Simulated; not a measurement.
# Ag: other elements on the same sites, part 3 of 3

Aim: put other elements on the sites of Ag (Ag → Li; Ag → K), relax each crystal within the symmetry of the start, and see how size, gap and stability follow.

DFT r2SCAN, scalar-relativistic, plane waves, PAW. The steps go on from the part before.

## 9. Relaxing cell and atoms (K)

input.yaml reads:

```yaml
crystal:
  lattice:
    - [4.6993501433, -1.0e-10, 0.0]
    - [-2.3496750716, 4.0697566054, 0.0]
    - [0.0, 0.0, 15.0127720024]
  atoms:
    - { symbol: K, position: [0.0, 0.0, 0.0] }
    - { symbol: K, position: [0.0, 0.0, 0.5] }
    - { symbol: K, position: [0.3333333333, 0.6666666667, 0.25] }
    - { symbol: K, position: [0.6666666667, 0.3333333333, 0.75] }
basis:
  ecutwfc: 500
kpoints:
  mp_grid: { grid: [12, 12, 4] }
hamiltonian:
  xc: r2scan
scf:
  occupations: { method: gaussian, width: 0.1 }
output:
  forces: true
  stress: true
  eigenvalues: true
relax:
  adjacent_minimum: "off"
  f_tol: 0.01
  max_steps: 60
  cell: { stress_tol: 0.1 }
```

The run is started by

```
> dft run input.yaml --threads 1 --pin off --max-ram 2560MiB --backend cpu --events-out ev --progress --plain --runs-dir out
```

Log:

```text
Warning: RAYON_NUM_THREADS=1 ignored (pool sized by the plan → 1); use --threads N
Engine: dft, x86_64-unknown-linux-gnu
Pseudopotentials: kind: paw
Pseudopotential: K, paw, valence charge 9, recommended cutoff 500 eV (meta_gga), K.paw
Functional definition: r2SCAN
  parameter k0 = 0.174
  parameter k1 = 0.065
  parameter a1 = 4.9479
  exchange = r2scan_x(k0 = k0, k1 = k1, a1 = a1)
  correlation = r2scan_c
Crystal: 4 atoms, lattice volume = 287.122 Å³
Basis set: ecut = 500 eV, 7357 PW (Γ), exchange–correlation on 144×144×480 points (64 copies of the dense FFT grid, shifted against one another)
Bands: 22, of which v1, the nominal top of the filled ones, is band 18 counted from 1 (17 counted from 0)
Symmetry: 24 space group operations
Space group: P63/mmc (ITA 194), of the structure as read, at distance tolerance 6.6e-5 Å
k-points: 57 of 576
Non-local potential: K, projectors of the file, l = 0: 3, l = 1: 2, l = 2: 2
PAW form: soft (Blöchl's): semilocal exchange-correlation on the pseudo side does not see the compensation charge
PAW frozen core: K, regenerated for the run's functional (the file was generated under x = pbe(κ = 0.804, μ = 0.2195149727645171), c = pbe(β = 0.06672455060314922))
PAW one-centre angular grid: K, 302 points (default); XC on 160 Gauss nodes
Initial density: superposition of atomic densities (neutral atoms: chi_scale 0, normalization atom), corrected by the library's trained network
Initial wavefunctions: pseudopotential atomic-orbital guess
Functional: x = r2scan, c = r2scan; τ floored in thin density (d = 2e-4 eV/Å³)
SCF iter   1: F=—  HF=-6169.903343 eV  |F-HF|=—  |Δ(HF+E_count)|=         —  Δρ=2.22e-3  dr2=5.60e-3  dr2_τ=5.46e-4  ethr=1.77e-3  ⟨swp⟩=6.4  Hψ=5847  notcnv=0
preconditioner: auto → Kerker (q_TF=auto, 1.930 Å⁻¹)  [metal: Δε(μ)=0.031 eV  Ē_g=2.053 eV  σ=0.100 eV  W_gap=0.17  n_scr=38 (ndim 8)  ℏωp=4.4 eV  f_vac=0.000  D(μ)=2.33/eV (n_scr^D=4)]
SCF iter   2: F=—  HF=-6169.905115 eV  |F-HF|=—  |Δ(HF+E_count)|=   1.77e-3  Δρ=1.17e-3  dr2=1.86e-3  dr2_τ=7.00e-5  ethr=1.56e-5  ⟨swp⟩=2.8  Hψ=2782  notcnv=0
SCF iter   3: F=—  HF=-6169.906976 eV  |F-HF|=—  |Δ(HF+E_count)|=   1.86e-3  Δρ=1.88e-4  dr2=2.78e-4  dr2_τ=2.06e-6  ethr=5.16e-6  ⟨swp⟩=3.0  Hψ=2358  notcnv=0
SCF iter   4: F=—  HF=-6169.906981 eV  |F-HF|=—  |Δ(HF+E_count)|=   5.43e-6  Δρ=5.48e-5  dr2=1.74e-5  dr2_τ=2.17e-7  ethr=7.73e-7  ⟨swp⟩=2.9  Hψ=2086  notcnv=0
SCF iter   5: F=—  HF=-6169.906921 eV  |F-HF|=—  |Δ(HF+E_count)|=   6.00e-5  Δρ=2.32e-5  dr2=5.08e-6  dr2_τ=4.26e-8  ethr=4.83e-8  ⟨swp⟩=2.9  Hψ=2086  notcnv=0
SCF iter   6: F=—  HF=-6169.906918 eV  |F-HF|=—  |Δ(HF+E_count)|=   3.64e-6  Δρ=6.35e-6  dr2=2.70e-7  dr2_τ=6.70e-9  ethr=1.41e-8  ⟨swp⟩=2.6  Hψ=2013  notcnv=0
SCF iter   7: F=-6169.906917 eV  HF=-6169.906917 eV  |F-HF|=2.84e-8  |Δ(HF+E_count)|=   1.83e-7  Δρ=2.16e-6  dr2=4.49e-8  dr2_τ=3.07e-10  ethr=2.78e-10  ⟨swp⟩=7.0  Hψ=5198  notcnv=0
SCF 1 converged in 7 iterations: F = -6169.906917 eV  dr2 = 4.49e-8
relax step   1: F+E_penalty+E_count = -6169.90691747 eV  Δ(F+E_penalty+E_count) = +0.000e0 eV  max|allowed force component| = 1.423e-19 eV/Å  Δτ_max = 0.0000 Å  P = +0.263 GPa  Ω = 287.122 Å³  (7 SCF iters, dr2 threshold 1.00e-7 eV, accepted)
Crystal: 4 atoms, lattice volume = 289.809 Å³
Basis set: ecut = 500 eV, 7393 PW (Γ), exchange–correlation on 144×144×480 points (64 copies of the dense FFT grid, shifted against one another)
Initial density: handed on by an earlier stage of this run
Initial wavefunctions: those handed on with the density
iter 1 solved again at ethr=3.91e-7 eV; its pass at ethr=3.10e-3 eV (dr2=1.41e-4 eV) is discarded
SCF iter   1: F=—  HF=-6169.905951 eV  |F-HF|=—  |Δ(HF+E_count)|=         —  Δρ=1.11e-4  dr2=5.06e-5  dr2_τ=1.63e-3  ethr=3.91e-7  ⟨swp⟩=3.0  Hψ=7654  notcnv=0
preconditioner: auto → Kerker (q_TF=auto, 1.927 Å⁻¹)  [metal: Δε(μ)=0.024 eV  Ē_g=2.029 eV  σ=0.100 eV  W_gap=0.13  n_scr=38 (ndim 8)  ℏωp=4.4 eV  f_vac=0.000  D(μ)=2.37/eV (n_scr^D=4)]
SCF iter   2: F=—  HF=-6169.911075 eV  |F-HF|=—  |Δ(HF+E_count)|=   5.12e-3  Δρ=3.62e-5  dr2=3.25e-6  dr2_τ=2.70e-6  ethr=1.40e-7  ⟨swp⟩=2.7  Hψ=2377  notcnv=0
SCF iter   3: F=—  HF=-6169.911082 eV  |F-HF|=—  |Δ(HF+E_count)|=   7.41e-6  Δρ=2.35e-5  dr2=1.54e-6  dr2_τ=1.28e-7  ethr=7.30e-10  ⟨swp⟩=7.2  Hψ=5753  notcnv=0
SCF iter   4: F=-6169.911083 eV  HF=-6169.911083 eV  |F-HF|=4.83e-8  |Δ(HF+E_count)|=   5.65e-7  Δρ=6.59e-6  dr2=2.08e-7  dr2_τ=9.36e-9  ethr=7.30e-10  ⟨swp⟩=2.9  Hψ=4746  notcnv=0
SCF 2 converged in 4 iterations: F = -6169.911083 eV  dr2 = 2.08e-7
relax step   2: F+E_penalty+E_count = -6169.91108305 eV  Δ(F+E_penalty+E_count) = -4.166e-3 eV  max|allowed force component| = 1.626e-19 eV/Å  Δτ_max = 0.0000 Å  P = +0.222 GPa  Ω = 289.809 Å³  energy of the carried Pulay correction = -7.026e-5 eV  (4 SCF iters, dr2 threshold 2.63e-7 eV, accepted)
Crystal: 4 atoms, lattice volume = 305.650 Å³
Basis set: ecut = 500 eV, 7731 PW (Γ), exchange–correlation on 144×144×480 points (64 copies of the dense FFT grid, shifted against one another)
iter 1 solved again at ethr=5.84e-6 eV; its pass at ethr=3.10e-3 eV (dr2=2.10e-3 eV) is discarded
SCF iter   1: F=—  HF=-6169.744809 eV  |F-HF|=—  |Δ(HF+E_count)|=         —  Δρ=7.34e-4  dr2=2.09e-3  dr2_τ=5.34e-2  ethr=5.84e-6  ⟨swp⟩=2.3  Hψ=7810  notcnv=0
preconditioner: auto → Kerker (q_TF=auto, 1.910 Å⁻¹)  [metal: Δε(μ)=0.046 eV  Ē_g=1.979 eV  σ=0.100 eV  W_gap=0.25  n_scr=38 (ndim 8)  ℏωp=4.2 eV  f_vac=0.000  D(μ)=2.47/eV (n_scr^D=4)]
SCF iter   2: F=—  HF=-6169.922556 eV  |F-HF|=—  |Δ(HF+E_count)|=   1.78e-1  Δρ=2.76e-4  dr2=1.82e-4  dr2_τ=1.59e-4  ethr=5.81e-6  ⟨swp⟩=2.7  Hψ=2581  notcnv=0
SCF iter   3: F=—  HF=-6169.922627 eV  |F-HF|=—  |Δ(HF+E_count)|=   7.06e-5  Δρ=1.71e-4  dr2=8.05e-5  dr2_τ=8.38e-6  ethr=5.05e-7  ⟨swp⟩=2.8  Hψ=2093  notcnv=0
SCF iter   4: F=—  HF=-6169.922639 eV  |F-HF|=—  |Δ(HF+E_count)|=   1.17e-5  Δρ=4.89e-5  dr2=1.12e-5  dr2_τ=5.28e-7  ethr=2.24e-7  ⟨swp⟩=2.0  Hψ=2057  notcnv=0
SCF iter   5: F=—  HF=-6169.922645 eV  |F-HF|=—  |Δ(HF+E_count)|=   6.03e-6  Δρ=4.42e-5  dr2=5.57e-6  dr2_τ=1.13e-6  ethr=3.12e-8  ⟨swp⟩=2.8  Hψ=2071  notcnv=0
SCF iter   6: F=—  HF=-6169.922643 eV  |F-HF|=—  |Δ(HF+E_count)|=   2.06e-6  Δρ=2.09e-5  dr2=1.39e-6  dr2_τ=1.61e-7  ethr=1.55e-8  ⟨swp⟩=2.0  Hψ=2058  notcnv=0
SCF iter   7: F=—  HF=-6169.922643 eV  |F-HF|=—  |Δ(HF+E_count)|=   8.39e-9  Δρ=7.62e-6  dr2=2.01e-7  dr2_τ=2.01e-8  ethr=3.87e-9  ⟨swp⟩=2.6  Hψ=2286  notcnv=0
SCF iter   8: F=-6169.922643 eV  HF=-6169.922643 eV  |F-HF|=2.21e-8  |Δ(HF+E_count)|=   1.16e-8  Δρ=4.47e-6  dr2=6.74e-8  dr2_τ=7.49e-9  ethr=5.31e-10  ⟨swp⟩=3.8  Hψ=3678  notcnv=0
SCF 3 converged in 8 iterations: F = -6169.922643 eV  dr2 = 6.74e-8
relax step   3: F+E_penalty+E_count = -6169.92264276 eV  Δ(F+E_penalty+E_count) = -1.156e-2 eV  max|allowed force component| = 2.711e-19 eV/Å  Δτ_max = 0.0000 Å  P = +0.016 GPa  Ω = 305.650 Å³  energy of the carried Pulay correction = -4.717e-4 eV  (8 SCF iters, dr2 threshold 1.91e-7 eV, accepted)
Initial wavefunctions: pseudopotential atomic-orbital guess (no wavefunctions were taken with the density)
iter 1 solved again at ethr=1.52e-8 eV; its pass at ethr=3.10e-3 eV (dr2=5.48e-6 eV) is discarded
SCF iter   1: F=—  HF=-6169.923081 eV  |F-HF|=—  |Δ(HF+E_count)|=         —  Δρ=5.03e-5  dr2=7.94e-7  dr2_τ=3.70e-6  ethr=1.52e-8  ⟨swp⟩=4.4  Hψ=10133  notcnv=0
preconditioner: auto → Kerker (q_TF=auto, 1.910 Å⁻¹)  [metal: Δε(μ)=0.046 eV  Ē_g=1.985 eV  σ=0.100 eV  W_gap=0.25  n_scr=38 (ndim 8)  ℏωp=4.2 eV  f_vac=0.000  D(μ)=2.46/eV (n_scr^D=4)]
SCF iter   2: F=—  HF=-6169.923181 eV  |F-HF|=—  |Δ(HF+E_count)|=   9.95e-5  Δρ=2.66e-5  dr2=2.42e-7  dr2_τ=2.17e-7  ethr=2.21e-9  ⟨swp⟩=2.0  Hψ=2062  notcnv=0
SCF iter   3: F=—  HF=-6169.923181 eV  |F-HF|=—  |Δ(HF+E_count)|=   4.00e-7  Δρ=1.03e-6  dr2=2.87e-9  dr2_τ=1.43e-9  ethr=6.73e-10  ⟨swp⟩=2.0  Hψ=2300  notcnv=0
SCF iter   4: F=—  HF=-6169.923181 eV  |F-HF|=—  |Δ(HF+E_count)|=   1.53e-8  Δρ=4.26e-7  dr2=7.21e-10  dr2_τ=5.08e-11  ethr=7.98e-12  ⟨swp⟩=2.0  Hψ=2304  notcnv=0
SCF iter   5: F=-6169.923181 eV  HF=-6169.923181 eV  |F-HF|=8.46e-11  |Δ(HF+E_count)|=  3.99e-10  Δρ=1.10e-7  dr2=7.29e-11  dr2_τ=5.70e-12  ethr=1.00e-12  ⟨swp⟩=4.0  Hψ=5906  notcnv=0
SCF 4 converged in 5 iterations: F = -6169.923181 eV  dr2 = 7.29e-11
relax step   4: F+E_penalty+E_count = -6169.92318140 eV  Δ(F+E_penalty+E_count) = -5.386e-4 eV  max|allowed force component| = 1.084e-19 eV/Å  Δτ_max = 0.0000 Å  P = +0.017 GPa  Ω = 305.650 Å³  stress off target by 3.10e-2 GPa  SCF on the basis re-selected at this cell (its energy is not comparable with the rows above)  (5 SCF iters)
basis re-selected at this cell: Δ(F+E_penalty+E_count) = -5.386e-4 eV, ΔP = +0.001 GPa vs the last step (what re-selecting the basis moved, of the pressure what is left beyond the Pulay correction that the steps carried, after the strain that the cell walked since its last selection, with what the two solves' SCF thresholds leave and, on support functions, any second-order correction that the steps lacked; it is no measure of the basis error at this ecutwfc). This SCF's stress stands 3.10e-2 GPa from its target on what of the cell is left free (relax.cell.stress_tol is 1.00e-1 GPa) and its largest allowed force component is 1.08e-19 eV/Å (relax.f_tol is 1.00e-2 eV/Å): within both
SCF converged after 5 iterations
Free energy (F): -6169.923181 eV
Harris-Foulkes:  -6169.923181 eV  (|F-HF|=8.46e-11)
Internal energy: -6169.910896 eV  (E = F + TS)
E sigma→0 (E₀):  -6169.917039 eV
Entropy (-TS):   -0.012285 eV (-3.071 meV/atom)
Fermi energy:    1.659209 eV
--- Per-component energies (eV) ---
  E_band       = -603.718693
  E_kinetic    = 1008.648973
  E_local      = -3049.944220  (includes V_loc(G=0)·N_el)
  E_nonlocal   = 51.058103
  E_hartree    = 1089.239356
  E_xc         = -528.849073
  E_vxc        = -736.021125  (∫ρ·V_xc dr)
  E_paw        = -3151.578248  (= ΣΔE_a)
  E_vpaw       = -100.675461  (= ΣTr[D̂ρ^β])
  E_aug_tail   = -0.000009  (compensation charges beyond the density's cutoff)
  E_vtau       = 44.736636  (kinetic-family band-sum trace: ∫τ·v_τ [+ j·A + Jᵃ·Aᵃ] dr)
  E_ewald      = -1587.701038
  E_core_change = -0.784740  (= ΣΔE_core)
  E_smearing   = -0.012285  (= −TS)
  E_closure    = -0.000000  (closes the sum)
  Σ components = -6169.923181   (vs F -6169.923181, Δ=0.00e0)
--- Forces (eV/Å), atoms counted from 1 ---
  atom   1  K     -0.00000000    -0.00000000    -0.00000000
  atom   2  K      0.00000000    -0.00000000     0.00000000
  atom   3  K     -0.00000000     0.00000000     0.00000000
  atom   4  K      0.00000000    -0.00000000    -0.00000000
  max |Σ_I F_I| component: 7.23e-20 eV/Å
--- Stress (GPa, compression-positive) ---
        0.009444      -0.000000       0.000000
       -0.000000       0.009444       0.000000
        0.000000       0.000000       0.030965
  P = ⅓ Tr σ = 0.0166 GPa (0.166 kbar)
--- Band table (eV; the first three rows and the last of 57) ---
  k-point 0: bands = ["-31.9418", "-31.9402", "-31.9399", "-31.9383", "-14.6797", "-14.6487", "-14.6482", "-14.6255", "-14.6255", "-14.6210", "-14.6210", "-14.6210", "-14.6210", "-14.6167", "-14.6166", "-14.6166", "-0.5951", "0.1576", "0.1580", "2.1432", "2.1686", "4.6733"]
  k-point 1: bands = ["-31.9417", "-31.9408", "-31.9394", "-31.9384", "-14.6773", "-14.6604", "-14.6363", "-14.6251", "-14.6251", "-14.6227", "-14.6227", "-14.6193", "-14.6193", "-14.6191", "-14.6169", "-14.6169", "-0.5467", "-0.1660", "0.5618", "1.5722", "2.7738", "4.0522"]
  k-point 2: bands = ["-31.9413", "-31.9413", "-31.9388", "-31.9388", "-14.6706", "-14.6706", "-14.6260", "-14.6260", "-14.6242", "-14.6242", "-14.6242", "-14.6242", "-14.6179", "-14.6179", "-14.6179", "-14.6179", "-0.4026", "-0.4026", "1.0368", "1.0368", "3.4110", "3.4110"]
  k-point 56: bands = ["-31.9378", "-31.9378", "-31.9376", "-31.9376", "-14.6637", "-14.6637", "-14.6608", "-14.6608", "-14.6523", "-14.6523", "-14.6501", "-14.6501", "-14.6326", "-14.6326", "-14.6322", "-14.6322", "2.5228", "2.5228", "2.6980", "2.6980", "2.7171", "2.7171"]
--- Relaxed structure (3 steps of the walk, 3 accepted, 1 SCFs on fresh bases) ---
  F+E_penalty+E_count = -6169.92318140 eV   max|allowed force component| = 1.084e-19 eV/Å   (the final SCF, on the basis selected at the relaxed cell)
  cell:  # Å, volume = 305.6501 Å³
    - [4.779840747431312, -8.021835376893233e-11, -7.088152028416266e-34]
    - [-2.3899203736461847, 4.139463513359623, -2.594443708492592e-34]
    - [-2.264415442096862e-33, -2.264415442096862e-33, 15.447813750622348]
  atoms:
    - { symbol: K, position: [2.3167343556404526e-35, -4.011361643191736e-35, -1.8374310949960818e-37] }
    - { symbol: K, position: [-2.2858774820611586e-35, 5.86607724167809e-35, 0.5000000000000001] }
    - { symbol: K, position: [0.33333333333333337, 0.6666666666666669, 0.25000000000000006] }
    - { symbol: K, position: [0.6666666666666667, 0.3333333333333333, 0.7500000000000001] }
```

It took 3.5 min on 1 thread of Intel Xeon Platinum 8259CL at 2.50GHz (Skylake/Cascade Lake), shared host; peak memory 1.3 GiB.

The steps of the relaxation:

| step | energy from step 1 (eV/cell) | largest force component (eV/Å) | pressure (GPa) | volume (Å³) |
| --- | --- | --- | --- | --- |
| 1 | 0.0000 | 0.0000 | 0.26 | 287.12 |
| 2 | -0.0042 | 0.0000 | 0.22 | 289.81 |
| 3 | -0.0157 | 0.0000 | 0.02 | 305.65 |
| 4 | -0.0163 | 0.0000 | 0.02 | 305.65 |

Step 1 is the start. Step 4 repeats the geometry before it on a plane-wave basis chosen anew for that cell, so its energy need not be comparable with the rows above.

|  | before | after | change |
| --- | --- | --- | --- |
| a (Å) | 4.699 | 4.780 | +1.7 % |
| b (Å) | 4.699 | 4.780 | +1.7 % |
| c (Å) | 15.013 | 15.448 | +2.9 % |
| volume (Å³/atom) | 71.78 | 76.41 | +6.5 % |
| shortest distance (Å) | 4.631 | 4.747 | +2.5 % |
| space group (0.01 Å) | P6_3/mmc | P6_3/mmc | same |

The run keeps the 24 symmetry operations of the start, so it could not have lowered the symmetry.

## 10. Comparison

| swap | formula | volume (Å³/atom) | a (Å) | b (Å) | c (Å) | gap (eV) | space group |
| --- | --- | --- | --- | --- | --- | --- | --- |
| none | Ag | 17.31 | 2.903 | 2.903 | 9.483 | metal | P6_3/mmc (194) |
| Ag → Li | Li | 20.98 | 3.088 | 3.088 | 10.158 | metal | P6_3/mmc (194) |
| Ag → K | K | 76.41 | 4.780 | 4.780 | 15.448 | metal | P6_3/mmc (194) |

Lengths are those of the computed cell.

## 11. Results

The summary covers parts 1 to 3.

```
    quantity                            value
Ag → Li (Li)  20.98 Å³/atom, gap none (metal)
  Ag → K (K)  76.41 Å³/atom, gap none (metal)
```

What this shows: Per atom and against the relaxed parent, K is the largest of the new crystals (+341.5 %) and Li the smallest (+21.2 %). All of them are metals at this level.
